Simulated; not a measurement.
# ZnIr2O4: further runs on the relaxed cell, part 3 of 3

The task, for ZnIr2O4: compute the optical spectrum and see how the gap depends on the functional.

DFT PBE, scalar-relativistic, plane waves, PAW. Steps at another level of theory say so in their titles or inputs.

## Step 4: The same geometry with PBE with spin-orbit coupling

File input.yaml:

```yaml
crystal:
  lattice:
    - [0.0, 4.3648232348, 4.3648232348]
    - [4.3648232348, 0.0, 4.3648232348]
    - [4.3648232348, 4.3648232348, 0.0]
  atoms:
    - { symbol: Zn, position: [0.75, 0.75, 0.75] }
    - { symbol: Zn, position: [0.5, 0.5, 0.5] }
    - { symbol: Ir, position: [0.125, 0.125, 0.625] }
    - { symbol: Ir, position: [0.125, 0.625, 0.125] }
    - { symbol: Ir, position: [0.625, 0.125, 0.125] }
    - { symbol: Ir, position: [0.125, 0.125, 0.125] }
    - { symbol: O, position: [0.3633454449, 0.3633454449, 0.9099636654] }
    - { symbol: O, position: [0.3633454449, 0.9099636654, 0.3633454449] }
    - { symbol: O, position: [0.9099636654, 0.3633454449, 0.3633454449] }
    - { symbol: O, position: [0.3633454449, 0.3633454449, 0.3633454449] }
    - { symbol: O, position: [0.8866545551, 0.8866545551, 0.3400363346] }
    - { symbol: O, position: [0.8866545551, 0.3400363346, 0.8866545551] }
    - { symbol: O, position: [0.3400363346, 0.8866545551, 0.8866545551] }
    - { symbol: O, position: [0.8866545551, 0.8866545551, 0.8866545551] }
basis:
  ecutwfc: 420
kpoints:
  mp_grid: { grid: [8, 8, 8] }
  band_path:
    path:
      - [[0.0, 0.0, 0.0], [0.5, 0.0, 0.5], [0.625, 0.25, 0.625]]
      - [[0.375, 0.375, 0.75], [0.0, 0.0, 0.0], [0.5, 0.5, 0.5], [0.5, 0.25, 0.75], [0.5, 0.0, 0.5]]
    npoints: 10
hamiltonian:
  xc: pbe
scf:
  occupations: { method: gaussian, width: 0.02 }
output:
  forces: true
  stress: true
  eigenvalues: true
  populations: true
  dos: { projected: true, de: 0.02 }
  bader: false
  write_density: true
  write_potential: true
  elf: true
  volumetric_format: npy
magnetization:
  noncollinear: true
  spin_orbit: true
```

Command:

```bash
$ dft run input.yaml --threads 4 --pin off --max-ram 10240MiB --backend cpu --events-out ev --progress --plain --runs-dir out
```

The program printed:

```text
Warning: RAYON_NUM_THREADS=4 ignored (pool sized by the plan → 4); use --threads N
Engine: dft, aarch64-unknown-linux-gnu
Pseudopotentials: kind: paw_fr
Pseudopotential: Zn, paw_fr, valence charge 12, recommended cutoff 420 eV (normal), Zn.paw#standard-fr
Pseudopotential: Ir, paw_fr, valence charge 17, recommended cutoff 420 eV (normal), Ir.paw#standard-fr
Pseudopotential: O, paw_fr, valence charge 6, recommended cutoff 420 eV (normal), O.paw#standard-fr
Functional definition: PBE
  parameter kappa = 0.804
  parameter beta = 0.06672455060314922
  exchange = pbe_x(kappa = kappa, mu = beta*pi^2/3)
  correlation = pbe_c(beta = beta)
non-collinear run that drives no moment, with spin-orbit: no starting moment large enough to seed its density (crystal.atoms[].spin), no starting occupations that ask for one, no magnetisation constraint and no magnetic field, so the semilocal B_xc is pinned to zero
Crystal: 14 atoms, lattice volume = 166.314 Å³
Basis set: ecut = 420 eV, 3287 PW (Γ), exchange–correlation on 90×90×90 points (8 copies of the dense FFT grid, shifted against one another)
Bands: 168, of which v1, the nominal top of the filled ones, is band 140 counted from 1 (139 counted from 0)
Symmetry: 48 space group operations + 48 with time reversal
Magnetic group: BNS 227.129 (UNI 1631), of the structure as read, at distance tolerance 5.5e-5 Å
k-points: 29 of 512
Projection manifold: j_resolved (fully-relativistic pseudo-atomic orbitals)
Non-local potential: Zn, projectors of the file, l = 0: 2, l = 1: 4, l = 2: 6, l = 3: 2
Non-local potential: Ir, projectors of the file, l = 0: 3, l = 1: 4, l = 2: 4, l = 3: 2
Non-local potential: O, projectors of the file, l = 0: 2, l = 1: 4, l = 2: 2
PAW form: soft (Blöchl's): semilocal exchange-correlation on the pseudo side does not see the compensation charge
PAW one-centre angular grid: Zn, 590 points (default); XC on 64 Gauss nodes
PAW one-centre angular grid: Ir, 590 points (default); XC on 64 Gauss nodes
PAW one-centre angular grid: O, 110 points (default); XC on 64 Gauss nodes
Initial density: superposition of atomic densities (chi_scale 0.1, normalization cell, long waves kept (reshape's long-wave potential 0.07 eV rms))
Initial wavefunctions: pseudopotential atomic-orbital guess
Functional: x = pbe(κ = 0.804, μ = 0.2195149727645171), c = pbe(β = 0.06672455060314922)
SCF iter   1: F=—  HF=-59039.587241 eV  |F-HF|=—  |Δ(HF+E_count)|=         —  Δρ=1.22e-1  dr2=1.53e1  dr2_m=0.00e0 (ungated)  ethr=3.10e-3  |M|=0.00e0 ∫|m|=0.00e0 μB  |m|>n=0.0e0 m-floor=0.0e0 τ_xc=0.0e0  β_m=0.30  ⟨swp⟩=5.9  Hψ=10734  notcnv=0  defer=212
preconditioner: auto → Resta (q_TF=auto, 2.651 Å⁻¹)  ε∞=8.5  [insulator: Δε(μ)=1.100 eV  Ē_g=10.925 eV  σ=0.020 eV  W_gap=1.00  n_scr=58 (ndim 8)  ℏωp=29.9 eV  f_vac=0.005  D(μ)=0.00/eV (n_scr^D=0)  ε∞_Penn≈8.5]
spin=Noncollinear: Resta preconditioning applied to the charge; magnetization (m_x, m_y, m_z) channels mix plain (no charge-response kernel on spin).
SCF iter   2: F=—  HF=-59036.831719 eV  |F-HF|=—  |Δ(HF+E_count)|=    2.76e0  Δρ=7.53e-2  dr2=4.05e0  dr2_m=0.00e0 (ungated)  ethr=3.10e-3  |M|=0.00e0 ∫|m|=0.00e0 μB  |m|>n=0.0e0 m-floor=0.0e0 τ_xc=0.0e0  β_m=0.43  ⟨swp⟩=2.0  Hψ=4196  notcnv=0  defer=680
SCF iter   3: F=—  HF=-59036.024759 eV  |F-HF|=—  |Δ(HF+E_count)|=   8.07e-1  Δρ=3.19e-2  dr2=6.87e-1  dr2_m=0.00e0 (ungated)  ethr=2.89e-3  |M|=0.00e0 ∫|m|=0.00e0 μB  |m|>n=0.0e0 m-floor=0.0e0 τ_xc=0.0e0  β_m=0.57  ⟨swp⟩=2.1  Hψ=3268  notcnv=0  defer=680
SCF iter   4: F=—  HF=-59035.939036 eV  |F-HF|=—  |Δ(HF+E_count)|=   8.57e-2  Δρ=6.06e-3  dr2=5.10e-2  dr2_m=0.00e0 (ungated)  ethr=4.90e-4  |M|=0.00e0 ∫|m|=0.00e0 μB  |m|>n=0.0e0 m-floor=0.0e0 τ_xc=0.0e0  β_m=0.78  ⟨swp⟩=2.0  Hψ=4021  notcnv=0  defer=684
SCF iter   5: F=—  HF=-59035.971225 eV  |F-HF|=—  |Δ(HF+E_count)|=   3.22e-2  Δρ=2.98e-3  dr2=1.17e-2  dr2_m=0.00e0 (ungated)  ethr=3.64e-5  |M|=0.00e0 ∫|m|=0.00e0 μB  |m|>n=0.0e0 m-floor=0.0e0 τ_xc=0.0e0  β_m=0.83  ⟨swp⟩=2.1  Hψ=3569  notcnv=0  defer=684
SCF iter   6: F=—  HF=-59035.974766 eV  |F-HF|=—  |Δ(HF+E_count)|=   3.54e-3  Δρ=1.67e-3  dr2=3.16e-3  dr2_m=0.00e0 (ungated)  ethr=8.37e-6  |M|=0.00e0 ∫|m|=0.00e0 μB  |m|>n=0.0e0 m-floor=0.0e0 τ_xc=0.0e0  β_m=0.68  ⟨swp⟩=2.0  Hψ=3639  notcnv=0  defer=684
SCF iter   7: F=—  HF=-59035.973805 eV  |F-HF|=—  |Δ(HF+E_count)|=   9.61e-4  Δρ=4.29e-4  dr2=2.55e-4  dr2_m=0.00e0 (ungated)  ethr=2.26e-6  |M|=0.00e0 ∫|m|=0.00e0 μB  |m|>n=0.0e0 m-floor=0.0e0 τ_xc=0.0e0  β_m=0.84  ⟨swp⟩=2.0  Hψ=3938  notcnv=0  defer=684
SCF iter   8: F=—  HF=-59035.974222 eV  |F-HF|=—  |Δ(HF+E_count)|=   4.17e-4  Δρ=1.07e-4  dr2=2.42e-5  dr2_m=0.00e0 (ungated)  ethr=1.82e-7  |M|=0.00e0 ∫|m|=0.00e0 μB  |m|>n=0.0e0 m-floor=0.0e0 τ_xc=0.0e0  β_m=0.91  ⟨swp⟩=2.0  Hψ=3464  notcnv=0  defer=684
SCF iter   9: F=—  HF=-59035.974479 eV  |F-HF|=—  |Δ(HF+E_count)|=   2.57e-4  Δρ=2.75e-5  dr2=1.12e-6  dr2_m=0.00e0 (ungated)  ethr=1.73e-8  |M|=0.00e0 ∫|m|=0.00e0 μB  |m|>n=0.0e0 m-floor=0.0e0 τ_xc=0.0e0  β_m=0.96  ⟨swp⟩=2.0  Hψ=3648  notcnv=0  defer=684
SCF iter  10: F=—  HF=-59035.974482 eV  |F-HF|=—  |Δ(HF+E_count)|=   2.09e-6  Δρ=1.45e-5  dr2=3.21e-7  dr2_m=0.00e0 (ungated)  ethr=7.97e-10  |M|=0.00e0 ∫|m|=0.00e0 μB  |m|>n=0.0e0 m-floor=0.0e0 τ_xc=0.0e0  β_m=0.98  ⟨swp⟩=2.0  Hψ=3660  notcnv=0  defer=684
SCF iter  11: F=-59035.974482 eV  HF=-59035.974482 eV  |F-HF|=1.53e-8  |Δ(HF+E_count)|=   2.44e-7  Δρ=6.98e-6  dr2=6.10e-8  dr2_m=0.00e0 (ungated)  ethr=7.14e-11  |M|=0.00e0 ∫|m|=0.00e0 μB  |m|>n=0.0e0 m-floor=0.0e0 τ_xc=0.0e0  ⟨swp⟩=14.8  Hψ=17910  notcnv=0
SCF 1 converged in 11 iterations: F = -59035.974482 eV  dr2 = 6.10e-8
NSCF: frozen V_eff on 62 k-points
SCF converged after 11 iterations
Magnetization: |M| = 0.0000 μB,  M = (+0.0000, +0.0000, +0.0000) μB
Absolute magnetization: 0.0000 μB (∫|m|)
  site 0: m = (+0.0000, +0.0000, +0.0000) μB, |m| = 0.0000 μB  (R = 0.85 Å)
  site 1: m = (+0.0000, +0.0000, +0.0000) μB, |m| = 0.0000 μB  (R = 0.85 Å)
  site 2: m = (+0.0000, +0.0000, +0.0000) μB, |m| = 0.0000 μB  (R = 0.86 Å)
  site 3: m = (+0.0000, +0.0000, +0.0000) μB, |m| = 0.0000 μB  (R = 0.86 Å)
  site 4: m = (+0.0000, +0.0000, +0.0000) μB, |m| = 0.0000 μB  (R = 0.86 Å)
  site 5: m = (+0.0000, +0.0000, +0.0000) μB, |m| = 0.0000 μB  (R = 0.86 Å)
  site 6: m = (+0.0000, +0.0000, +0.0000) μB, |m| = 0.0000 μB  (R = 0.85 Å)
  site 7: m = (+0.0000, +0.0000, +0.0000) μB, |m| = 0.0000 μB  (R = 0.85 Å)
  site 8: m = (+0.0000, +0.0000, +0.0000) μB, |m| = 0.0000 μB  (R = 0.85 Å)
  site 9: m = (+0.0000, +0.0000, +0.0000) μB, |m| = 0.0000 μB  (R = 0.85 Å)
  site 10: m = (+0.0000, +0.0000, +0.0000) μB, |m| = 0.0000 μB  (R = 0.85 Å)
  site 11: m = (+0.0000, +0.0000, +0.0000) μB, |m| = 0.0000 μB  (R = 0.85 Å)
  site 12: m = (+0.0000, +0.0000, +0.0000) μB, |m| = 0.0000 μB  (R = 0.85 Å)
  site 13: m = (+0.0000, +0.0000, +0.0000) μB, |m| = 0.0000 μB  (R = 0.85 Å)
Free energy (F): -59035.974482 eV
Harris-Foulkes:  -59035.974482 eV  (|F-HF|=1.53e-8)
Internal energy: -59035.974482 eV  (E = F + TS)
E sigma→0 (E₀):  -59035.974482 eV
Fermi energy:    13.348006 eV
--- Per-component energies (eV) ---
  E_band       = -859.517962
  E_kinetic    = 4150.257629
  E_local      = -13046.191439  (includes V_loc(G=0)·N_el)
  E_nonlocal   = 1889.846645
  E_hartree    = 5100.480221
  E_xc         = -1922.952560
  E_vxc        = -2040.066580  (∫ρ·V_xc dr)
  E_paw        = -41927.658295  (= ΣΔE_a)
  E_vpaw       = -2014.342646  (= ΣTr[D̂ρ^β])
  E_aug_tail   = 0.018405  (compensation charges beyond the density's cutoff)
  E_ewald      = -13279.775089
  E_smearing   = -0.000000  (= −TS)
  E_closure    = -0.000000  (closes the sum)
  Σ components = -59035.974482   (vs F -59035.974482, Δ=0.00e0)
--- Forces (eV/Å), atoms counted from 1 ---
  atom   1  Zn    -0.00000000     0.00000000     0.00000000
  atom   2  Zn     0.00000000    -0.00000000     0.00000000
  atom   3  Ir     0.00000000     0.00000000     0.00000000
  atom   4  Ir     0.00000000     0.00000000    -0.00000000
  atom   5  Ir     0.00000000     0.00000000    -0.00000000
  atom   6  Ir     0.00000000    -0.00000000     0.00000000
  atom   7  O     -0.08332923    -0.08332923     0.08332923
  atom   8  O     -0.08332923     0.08332923    -0.08332923
  atom   9  O      0.08332923    -0.08332923    -0.08332923
  atom  10  O      0.08332923     0.08332923     0.08332923
  atom  11  O      0.08332923     0.08332923    -0.08332923
  atom  12  O      0.08332923    -0.08332923     0.08332923
  atom  13  O     -0.08332923     0.08332923     0.08332923
  atom  14  O     -0.08332923    -0.08332923    -0.08332923
  max |Σ_I F_I| component: 5.55e-17 eV/Å
--- Stress (GPa, compression-positive) ---
        1.468974       0.000000       0.000000
       -0.000000       1.468974      -0.000000
       -0.000000      -0.000000       1.468974
  P = ⅓ Tr σ = 1.4690 GPa (14.690 kbar)
--- Band table (eV; the first three rows and the last of 29) ---
  k-point 0: bands = ["-78.7804", "-78.7804", "-78.7729", "-78.7729", "-78.7729", "-78.7729", "-78.7729", "-78.7729", "-45.7308", "-45.7308", "-45.7292", "-45.7292", "-45.7292", "-45.7292", "-45.6990", "-45.6990", "-32.4095", "-32.4095", "-32.3475", "-32.3475", "-32.2874", "-32.2874", "-32.2874", "-32.2874", "-32.1933", "-32.1933", "-32.1933", "-32.1933", "-32.1778", "-32.1778", "-32.1778", "-32.1778", "-7.6313", "-7.6313", "-6.6858", "-6.6858", "-6.6847", "-6.6847", "-6.6847", "-6.6847", "-6.3298", "-6.3298", "-6.1714", "-6.1714", "-6.1714", "-6.1714", "-6.1545", "-6.1545", "3.7584", "3.7584", "4.8825", "4.8825", "4.8825", "4.8825", "4.9182", "4.9182", "5.5284", "5.5284", "5.5284", "5.5284", "5.7353", "5.7353", "5.7353", "5.7353", "5.7398", "5.7398", "5.7542", "5.7542", "5.7542", "5.7542", "5.8389", "5.8389", "6.0489", "6.0489", "6.0489", "6.0489", "6.1146", "6.1146", "6.5401", "6.5401", "6.5401", "6.5401", "6.6709", "6.6709", "6.6709", "6.6709", "6.7082", "6.7082", "7.5769", "7.5769", "7.5769", "7.5769", "7.9932", "7.9932", "7.9932", "7.9932", "8.1587", "8.1587", "8.4275", "8.4275", "8.4275", "8.4275", "8.5215", "8.5215", "8.6987", "8.6987", "8.8654", "8.8654", "8.8654", "8.8654", "9.6607", "9.6607", "9.7275", "9.7275", "9.7275", "9.7275", "10.3519", "10.3519", "10.3519", "10.3519", "10.9972", "10.9972", "11.6156", "11.6156", "11.6156", "11.6156", "11.8223", "11.8223", "12.5259", "12.5259", "12.5259", "12.5259", "12.7435", "12.7435", "12.9690", "12.9690", "13.1539", "13.1539", "13.1539", "13.1539", "13.4793", "13.4793", "15.6965", "15.6965", "15.6965", "15.6965", "15.7494", "15.7494", "15.9648", "15.9648", "15.9648", "15.9648", "16.1618", "16.1618", "16.1618", "16.1618", "16.2442", "16.2442", "16.2638", "16.2638", "18.6701", "18.6701", "18.6701", "18.6701", "18.6813", "18.6813", "19.1414", "19.1414"]
[... 3 lines left out ...]
--- Löwdin populations: 14 sites ---
  site symbol       q [e]
     0     Zn     10.6135
     1     Zn     10.6135
     2     Ir     15.9048
     3     Ir     15.9048
     4     Ir     15.9048
     5     Ir     15.9048
     6      O      6.8045
     7      O      6.8045
     8      O      6.8045
     9      O      6.8045
    10      O      6.8045
    11      O      6.8045
    12      O      6.8045
    13      O      6.8045
  spilling = 0.005128 (of n_electrons = 140.000000)
```

It took 4.1 min on 4 threads of Arm Neoverse V2, shared host; peak memory 3.3 GiB.

Site by site:

```csv
atom,Löwdin electrons
Zn1,10.61
Zn2,10.61
Ir3,15.90
Ir4,15.90
Ir5,15.90
Ir6,15.90
O7,6.80
O8,6.80
O9,6.80
O10,6.80
O11,6.80
O12,6.80
O13,6.80
O14,6.80
```

The Löwdin counts miss 0.72 of the 140 electrons, which the atomic orbitals do not span, so they are no charges.

bands.tsv at the labelled points (eV, zero at the valence-band top; the bands nearest the gap):

```
point  band 137  band 138  band 139  band 140  band 141  band 142  band 143  band 144
    Γ     -0.06     -0.06     -0.06     -0.06      0.27      0.27      2.48      2.48
    X     -0.13     -0.13     -0.13     -0.13      0.72      0.72      0.72      0.72
    U     -0.19     -0.19     -0.03     -0.03      1.04      1.04      1.13      1.13
    K     -0.19     -0.19     -0.03     -0.03      1.04      1.04      1.13      1.13
    Γ     -0.06     -0.06     -0.06     -0.06      0.27      0.27      2.48      2.48
    L     -0.18     -0.18     -0.17     -0.17      1.81      1.81      2.22      2.22
    W     -0.19     -0.19      0.00      0.00      1.10      1.10      1.15      1.15
    X     -0.13     -0.13     -0.13     -0.13      0.72      0.72      0.72      0.72
```

Highest filled and lowest empty level along the path:

```
distance (1/Å)  highest filled (eV)  lowest empty (eV)
          0.00                -0.06               0.27
          0.29                -0.11               0.86
          0.58                -0.08               0.82
          0.77                -0.11               0.73
          0.87                -0.06               0.84
          0.97                -0.03               1.04
          1.20                -0.08               1.55
          1.51                -0.09               0.74
          1.80                -0.06               0.30
          2.05                -0.12               1.12
          2.30                -0.17               1.82
          2.51                -0.14               1.61
          2.72                -0.03               1.20
          2.91                 0.00               1.09
          3.05                -0.04               0.89
          3.19                -0.12               0.73
```

States per cell in windows of 1 eV, from dos.tsv and pdos.tsv (zero at the valence-band top):

```
from  to  total  Zn 3d  Ir 5d  O 2p
  -8  -7  20.70   9.24   2.53  8.07
  -7  -6  17.38   5.97   3.19  7.59
  -6  -5  10.90   2.24   1.71  6.40
  -5  -4  12.00   1.26   1.13  9.18
  -4  -3   1.91   0.17   0.12  1.58
  -3  -2   1.91   0.01   1.53  0.33
  -2  -1  10.26   0.05   7.85  1.91
  -1   0  11.79   0.03   9.62  1.84
   0   1   0.48   0.00   0.18  0.06
   1   2   3.96   0.01   1.71  0.71
   2   3  12.32   0.01   7.31  3.84
   3   4   2.41   0.00   0.53  0.71
   4   5   1.30   0.00   0.19  0.35
   5   6   4.21   0.00   0.18  0.47
```

Below -8 eV lie 53 or so more states.

Density in a lattice plane of the grid's cell (edges 6.17 and 6.17 Å, at 0.340 of the third edge), which holds O.

Ten even steps from ' ' (0.04 e/Å³) to '@' (7.14 e/Å³):
```
            ..++##%%++::            ..--****==..
..          ..--##@@%%==..          ..--##@@%%==
::            ..--++**--..            ..==##%%++
::                ..::....              ..--====
..                                          ....
                                                
                                                
                                                
                                                
            ........                    ......  
            ::====--..                ..--++==::
::          ..==%%%%++::              ..==%%%%++
==..        ..::**@@%%==..              ::**@@%%
--..          ..::++++--..                ::==++
....              ..::....                  ..::
                                                
                                                
                                                
            ........                            
            ..--==--..              ....::....  
```
Columns run along the first of these edges and rows up along the second, over one cell in 24 and 20 even steps from the bottom left corner. Atoms in the plane (fractional): O at (0.36, 0.91), O at (0.91, 0.36), O at (0.36, 0.36), O at (0.89, 0.89).

ELF in the same plane.

Ten even steps from '0' (0.02) to '9' (0.82):
```
522225996699522224998898
941113797579841113797469
962111489999962111489668
973000147999962000158999
862000013567642000013689
431000000112211000001234
222110000011111000000122
443211111111111101111122
354323565311111111455422
233225899852111112689974
621125999997211112799999
952114896699721111699768
973102687579951001389856
984101268899962000147998
974111125799852000013689
442101101244431000001234
221101110112222110000112
443112332112343211121123
354224677632355323566432
234325999995234324899984
```
Columns run along the first of these edges and rows up along the second, over one cell in 24 and 20 even steps from the bottom left corner. Atoms in the plane (fractional): O at (0.36, 0.91), O at (0.91, 0.36), O at (0.36, 0.36), O at (0.89, 0.89).

Both are smooth fields of the valence electrons: close to the nuclei they are not physical.

The highest ELF values outside the cores: 0.85 in the shell around O, 0.6 Å from O; 0.85 on the O–Zn line, 0.7 Å from O; 0.83 beside O, off the lines to its neighbours, 0.6 Å from O.

## Step 5: Comparison of the levels of theory

```csv
level,gap (eV),pressure (GPa),CPU time,against the first
PBE,0.46,0.0,2.3 min,× 1
r2SCAN,0.91,-5.6,3.5 min,× 1.5
PBE with spin-orbit coupling,0.27,1.5,16 min,× 7.1
```

All at the geometry relaxed with the first. 

## Step 6: Summary of results

This closing draws on all 3 parts.

| quantity | value |
| --- | --- |
| highest peak of ε₂ (x) | 10.6 at 6.6 eV |
| reflectivity at 2.2 eV (x) | 0.29 |
| ε₁ at zero energy (x) | 9.26 |
| α passes 10⁴ cm⁻¹ (x) | at 1.0 eV |
| gap (r2SCAN) | 0.91 eV, indirect on the path |
| gap (PBE with spin-orbit coupling) | 0.27 eV, indirect on the path |

The absorption edge (1.0 eV along x) is to be set beside the least direct gap on the SCF mesh, 0.57 eV. The energies are Kohn-Sham differences, with no quasiparticle shift and no excitons. With a semilocal gap the spectrum usually lies too low in energy, while excitons would move weight downwards. The gap runs from 0.27 eV with PBE with spin-orbit coupling to 0.91 eV with r2SCAN. Spin-orbit coupling moves it by -0.20 eV. At this fixed cell r2SCAN gives -5.6 GPa, so it would relax to a smaller volume. PBE with spin-orbit coupling cost 7.1 times the CPU time of PBE on a shared host. Only the runs so marked include spin-orbit coupling; the others lack it, which matters for elements this heavy.
